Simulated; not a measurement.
# Nb2O5: one candidate structure, part 4 of 4

Aim: relax Nb2O5 from this start, structure reported for this formula (C2/c, No. 15), and see where it ends.

DFT r2SCAN, scalar-relativistic, plane waves, PAW.

## (5) Variant: mp_grid.grid [5, 5, 3], accuracy medium, ecutwfc left out

The input, input.yaml:

```yaml
crystal:
  lattice:
    - [6.398280764, -2.4464959687, -0.0018132148]
    - [6.398280764, 2.4464959687, -0.0018132148]
    - [-1.3998193977, 0.0, 5.3995391772]
  atoms:
    - { symbol: Nb, position: [0.3824459223, 0.8981110529, 0.2510563863] }
    - { symbol: Nb, position: [0.1018889471, 0.6175540777, 0.2489436137] }
    - { symbol: Nb, position: [0.6175540777, 0.1018889471, 0.7489436137] }
    - { symbol: Nb, position: [0.8981110529, 0.3824459223, 0.7510563863] }
    - { symbol: O, position: [0.4447051231, 0.3354483421, 0.0265055136] }
    - { symbol: O, position: [0.6645516579, 0.5552948769, 0.4734944864] }
    - { symbol: O, position: [0.5552948769, 0.6645516579, 0.9734944864] }
    - { symbol: O, position: [0.3354483421, 0.4447051231, 0.5265055136] }
    - { symbol: O, position: [0.7246100433, 0.8645007012, 0.3719823916] }
    - { symbol: O, position: [0.1354992988, 0.2753899567, 0.1280176084] }
    - { symbol: O, position: [0.2753899567, 0.1354992988, 0.6280176084] }
    - { symbol: O, position: [0.8645007012, 0.7246100433, 0.8719823916] }
    - { symbol: O, position: [0.1057538982, 0.8942461018, 0.25] }
    - { symbol: O, position: [0.8942461018, 0.1057538982, 0.75] }
kpoints:
  mp_grid: { grid: [5, 5, 3] }
hamiltonian:
  xc: r2scan
scf:
  occupations: { method: gaussian, width: 0.02 }
output:
  forces: true
  eigenvalues: true
  stress: true
accuracy: medium
```

Started as:

```console
dft run input.yaml --threads 1 --pin off --max-ram 3072MiB --backend cpu --events-out ev --progress --plain --runs-dir out
```

Output:

```text
Warning: RAYON_NUM_THREADS=1 ignored (pool sized by the plan → 1); use --threads N
Engine: dft, aarch64-unknown-linux-gnu
Pseudopotentials: kind: paw
Pseudopotential: Nb, paw, valence charge 13, recommended cutoff 500 eV (meta_gga), Nb.paw
Pseudopotential: O, paw, valence charge 6, recommended cutoff 500 eV (meta_gga), O.paw
Functional definition: r2SCAN
  parameter k0 = 0.174
  parameter k1 = 0.065
  parameter a1 = 4.9479
  exchange = r2scan_x(k0 = k0, k1 = k1, a1 = a1)
  correlation = r2scan_c
Crystal: 14 atoms, lattice volume = 169.030 Å³
Basis set: ecut = 500 eV, 4305 PW (Γ), exchange–correlation on 200×200×180 points (64 copies of the dense FFT grid, shifted against one another)
Bands: 70, of which v1, the nominal top of the filled ones, is band 56 counted from 1 (55 counted from 0)
Symmetry: 4 space group operations
Space group: C2/c (ITA 15), of the structure as read, at distance tolerance 5.5e-5 Å
k-points: 24 of 75
Non-local potential: Nb, projectors of the file, l = 0: 3, l = 1: 2, l = 2: 2, l = 3: 1
Non-local potential: O, projectors of the file, l = 0: 2, l = 1: 2, l = 2: 1
PAW form: soft (Blöchl's): semilocal exchange-correlation on the pseudo side does not see the compensation charge
PAW frozen core: Nb, regenerated for the run's functional (the file was generated under x = pbe(κ = 0.804, μ = 0.2195149727645171), c = pbe(β = 0.06672455060314922))
PAW frozen core: O, regenerated for the run's functional (the file was generated under x = pbe(κ = 0.804, μ = 0.2195149727645171), c = pbe(β = 0.06672455060314922))
PAW one-centre angular grid: Nb, 590 points (default); XC on 160 Gauss nodes
PAW one-centre angular grid: O, 302 points (default); XC on 160 Gauss nodes
Initial density: superposition of atomic densities (neutral atoms: chi_scale 0, normalization atom), corrected by the library's trained network
Initial wavefunctions: pseudopotential atomic-orbital guess
Functional: x = r2scan, c = r2scan; τ floored in thin density (d = 2e-4 eV/Å³)
SCF iter   1: F=—  HF=-23954.811269 eV  |F-HF|=—  |Δ(HF+E_count)|=         —  Δρ=1.79e-2  dr2=7.06e-1  dr2_τ=1.03e0  ethr=1.77e-3  ⟨swp⟩=6.0  Hψ=6031  notcnv=0  defer=34
preconditioner: auto → Resta (q_TF=auto, 2.547 Å⁻¹)  ε∞=5.8  [insulator: Δε(μ)=3.401 eV  Ē_g=11.622 eV  σ=0.020 eV  W_gap=1.00  n_scr=40 (ndim 8)  ℏωp=25.5 eV  f_vac=0.045  D(μ)=0.00/eV (n_scr^D=0)  ε∞_Penn≈5.8]
SCF iter   2: F=—  HF=-23954.798169 eV  |F-HF|=—  |Δ(HF+E_count)|=   1.31e-2  Δρ=8.42e-3  dr2=4.30e-2  dr2_τ=4.42e-2  ethr=6.31e-4  ⟨swp⟩=2.5  Hψ=2866  notcnv=0  defer=177
SCF iter   3: F=—  HF=-23954.794801 eV  |F-HF|=—  |Δ(HF+E_count)|=   3.37e-3  Δρ=3.54e-3  dr2=1.20e-2  dr2_τ=1.14e-3  ethr=3.84e-5  ⟨swp⟩=2.0  Hψ=2618  notcnv=0  defer=57
automatic band count: iteration 3 solves 65 bands in place of 70: the levels show a gap, and the empty bands left out lie too high to hold charge; the band table lists the bands solved (type scf.n_extra_bands for more)
SCF iter   4: F=—  HF=-23954.794175 eV  |F-HF|=—  |Δ(HF+E_count)|=   6.26e-4  Δρ=1.52e-3  dr2=2.53e-3  dr2_τ=3.01e-4  ethr=1.07e-5  ⟨swp⟩=2.0  Hψ=2373  notcnv=0  defer=57
SCF iter   5: F=—  HF=-23954.793979 eV  |F-HF|=—  |Δ(HF+E_count)|=   1.95e-4  Δρ=3.58e-4  dr2=1.48e-4  dr2_τ=2.31e-5  ethr=2.26e-6  ⟨swp⟩=2.0  Hψ=2217  notcnv=0  defer=57
SCF iter   6: F=—  HF=-23954.794050 eV  |F-HF|=—  |Δ(HF+E_count)|=   7.07e-5  Δρ=8.64e-5  dr2=2.18e-5  dr2_τ=1.52e-6  ethr=1.32e-7  ⟨swp⟩=3.0  Hψ=2989  notcnv=0  defer=57
SCF iter   7: F=—  HF=-23954.794166 eV  |F-HF|=—  |Δ(HF+E_count)|=   1.15e-4  Δρ=4.92e-5  dr2=3.70e-6  dr2_τ=4.75e-7  ethr=1.94e-8  ⟨swp⟩=2.0  Hψ=2325  notcnv=0  defer=57
SCF iter   8: F=—  HF=-23954.794165 eV  |F-HF|=—  |Δ(HF+E_count)|=   2.25e-7  Δρ=1.93e-5  dr2=7.15e-7  dr2_τ=1.03e-7  ethr=3.31e-9  ⟨swp⟩=2.0  Hψ=2432  notcnv=0  defer=57
SCF iter   9: F=-23954.794165 eV  HF=-23954.794165 eV  |F-HF|=1.08e-8  |Δ(HF+E_count)|=   1.47e-8  Δρ=3.40e-6  dr2=2.52e-8  dr2_τ=1.90e-9  ethr=8.93e-11  ⟨swp⟩=7.5  Hψ=6289  notcnv=0
SCF 1 converged in 9 iterations: F = -23954.794165 eV  dr2 = 2.52e-8
SCF converged after 9 iterations
Free energy (F): -23954.794165 eV
Harris-Foulkes:  -23954.794165 eV  (|F-HF|=1.08e-8)
Internal energy: -23954.794165 eV  (E = F + TS)
E sigma→0 (E₀):  -23954.794165 eV
Fermi energy:    9.421281 eV
--- Per-component energies (eV) ---
  E_band       = -828.687591
  E_kinetic    = 3330.702079
  E_local      = -7548.930772  (includes V_loc(G=0)·N_el)
  E_nonlocal   = 928.597517
  E_hartree    = 2563.946458
  E_xc         = -1412.678052
  E_vxc        = -2002.516831  (∫ρ·V_xc dr)
  E_paw        = -13952.836273  (= ΣΔE_a)
  E_vpaw       = -791.494208  (= ΣTr[D̂ρ^β])
  E_aug_tail   = 0.010096  (compensation charges beyond the density's cutoff)
  E_vtau       = 127.047034  (kinetic-family band-sum trace: ∫τ·v_τ [+ j·A + Jᵃ·Aᵃ] dr)
  E_ewald      = -7862.516086
  E_core_change = -1.089132  (= ΣΔE_core)
  E_smearing   = -0.000000  (= −TS)
  E_closure    = -0.000000  (closes the sum)
  Σ components = -23954.794165   (vs F -23954.794165, Δ=0.00e0)
--- Forces (eV/Å), atoms counted from 1 ---
  atom   1  Nb     0.00382938    -0.00700693     0.00050223
  atom   2  Nb    -0.00382938    -0.00700693    -0.00050223
  atom   3  Nb    -0.00382938     0.00700693    -0.00050223
  atom   4  Nb     0.00382938     0.00700693     0.00050223
  atom   5  O      0.00069976     0.00039544     0.00083961
  atom   6  O     -0.00069976     0.00039544    -0.00083961
  atom   7  O     -0.00069976    -0.00039544    -0.00083961
  atom   8  O      0.00069976    -0.00039544     0.00083961
  atom   9  O     -0.00392930     0.00446978     0.00026934
  atom  10  O      0.00392930     0.00446978    -0.00026934
  atom  11  O      0.00392930    -0.00446978    -0.00026934
  atom  12  O     -0.00392930    -0.00446978     0.00026934
  atom  13  O      0.00000000     0.00324403     0.00000000
  atom  14  O      0.00000000    -0.00324403     0.00000000
  max |Σ_I F_I| component: 4.34e-19 eV/Å
--- Stress (GPa, compression-positive) ---
        0.001522       0.000000      -0.003327
        0.000000       0.011389       0.000000
       -0.003330       0.000000       0.026828
  P = ⅓ Tr σ = 0.0132 GPa (0.132 kbar)
--- Band table (eV; the first three rows and the last of 24) ---
  k-point 0: bands = ["-48.3797", "-48.3609", "-48.3599", "-48.3559", "-24.0600", "-24.0278", "-24.0198", "-24.0063", "-23.9312", "-23.8563", "-23.7540", "-23.7088", "-23.7019", "-23.6889", "-23.6689", "-23.6409", "-10.6106", "-9.9699", "-9.8973", "-9.7308", "-9.3685", "-9.2527", "-8.9856", "-8.8027", "-8.7097", "-8.7068", "2.6478", "2.6762", "3.0026", "3.1800", "3.4387", "3.4530", "3.4799", "3.7155", "3.9150", "4.4748", "4.5314", "4.6949", "4.7568", "5.5169", "5.6048", "5.7190", "6.1067", "6.1067", "6.2954", "6.3218", "6.4005", "6.4643", "6.6596", "6.6901", "6.9107", "7.1476", "7.1726", "7.3045", "7.4685", "7.8933", "11.5543", "11.5587", "12.0013", "12.0393", "12.1480", "12.3467", "12.6202", "12.8501", "13.0126"]
  k-point 1: bands = ["-48.3754", "-48.3659", "-48.3591", "-48.3561", "-24.0214", "-24.0034", "-23.9911", "-23.9650", "-23.9355", "-23.8884", "-23.7835", "-23.7665", "-23.7129", "-23.7074", "-23.6581", "-23.6433", "-10.3259", "-9.9145", "-9.6644", "-9.5773", "-9.3102", "-9.2755", "-9.1500", "-9.0377", "-8.9801", "-8.9291", "2.9016", "3.0190", "3.0418", "3.1055", "3.5936", "3.7916", "3.8328", "4.1449", "4.2190", "4.3463", "4.5497", "4.6106", "4.6953", "5.0086", "5.1481", "5.4986", "5.6453", "5.8236", "6.0685", "6.1200", "6.2413", "6.4501", "6.4703", "6.6959", "6.8988", "7.2221", "7.2826", "7.3188", "7.4527", "7.7690", "11.6770", "11.6863", "11.9760", "12.0409", "12.3270", "12.5322", "12.7203", "13.1000", "13.3923"]
  k-point 2: bands = ["-48.3776", "-48.3610", "-48.3606", "-48.3572", "-24.0445", "-24.0213", "-23.9963", "-23.9933", "-23.9299", "-23.8575", "-23.7682", "-23.7282", "-23.7143", "-23.7039", "-23.6703", "-23.6470", "-10.4665", "-9.9053", "-9.8085", "-9.6711", "-9.3926", "-9.2583", "-9.0636", "-8.9295", "-8.8095", "-8.7728", "2.7183", "2.7726", "2.8639", "3.2008", "3.3274", "3.6065", "3.7300", "3.9582", "4.2010", "4.3380", "4.5314", "4.6038", "4.8860", "5.2058", "5.3806", "5.7565", "5.8490", "5.9913", "6.1714", "6.2772", "6.4136", "6.5140", "6.6883", "6.8413", "6.9947", "7.1383", "7.1877", "7.2843", "7.5117", "7.7674", "11.3176", "11.4625", "11.8331", "11.9116", "12.1955", "12.5184", "12.6651", "13.0098", "13.1793"]
  k-point 23: bands = ["-48.3700", "-48.3654", "-48.3632", "-48.3577", "-24.0315", "-24.0116", "-23.9947", "-23.9632", "-23.8688", "-23.8451", "-23.7882", "-23.7595", "-23.7342", "-23.7216", "-23.6962", "-23.6701", "-10.1152", "-9.8835", "-9.7757", "-9.6866", "-9.3607", "-9.2631", "-9.1952", "-9.1524", "-8.8918", "-8.8028", "2.7385", "2.7712", "2.8804", "3.2098", "3.5431", "3.7415", "3.8331", "4.0145", "4.2541", "4.3732", "4.5478", "4.6649", "4.9307", "5.1580", "5.4268", "5.6589", "5.8655", "5.9648", "6.0344", "6.1820", "6.2802", "6.4345", "6.5419", "6.7124", "6.7202", "7.1215", "7.2559", "7.3842", "7.4063", "7.5648", "11.0545", "11.2823", "11.9180", "12.2466", "12.3497", "12.7283", "12.8927", "13.1176", "13.1799"]
```

It took 35 s on 1 thread of Arm Neoverse V2, shared host; peak memory 1 GiB.

| run | ending | energy change | pressure (GPa) | gap (eV) | force (eV/Å) | cycles | time |
| --- | --- | --- | --- | --- | --- | --- | --- |
| step 4 | converged | 0 | 0.0 | 3.11 | 0.01 | - | 4 min |
| variant | converged | +0.1 meV/atom | 0.0 | 3.06 | 0.01 | 9 | 35 s |

Changing the k-point mesh and accuracy level moves the energy by +0.1 meV/atom, and the gap on the mesh goes from 3.11 to 3.06 eV. A gap read on a mesh depends on which points the mesh holds, and a coarse mesh shifts the density too.

## (6) Results

What follows sums up all 4 parts. Changes of volume or cell count from the first structure of part 1.

Formation energies count from the elements, computed with the same settings in runs not shown here.

| quantity | value |
| --- | --- |
| cell (conventional) | a = 12.797 Å, b = 4.893 Å, c = 5.578 Å, α = 90.00°, β = 104.55°, γ = 90.00° |
| space group | C2/c (No. 15) |
| volume | 12.07 Å³/atom |
| gap on the mesh | 3.11 eV |
| formation energy from the elements | -2.889 eV/atom |

What this shows: The space group stayed C2/c, and from the first guess the volume went from 11.91 to 12.07 Å³/atom. With -2.89 eV/atom it lies under the elements, which doesn't yet make it stable against other compounds of them.

The gaps are Kohn-Sham values of a semilocal functional, not quasiparticle or optical gaps. Such gaps usually fall short of the measured ones.
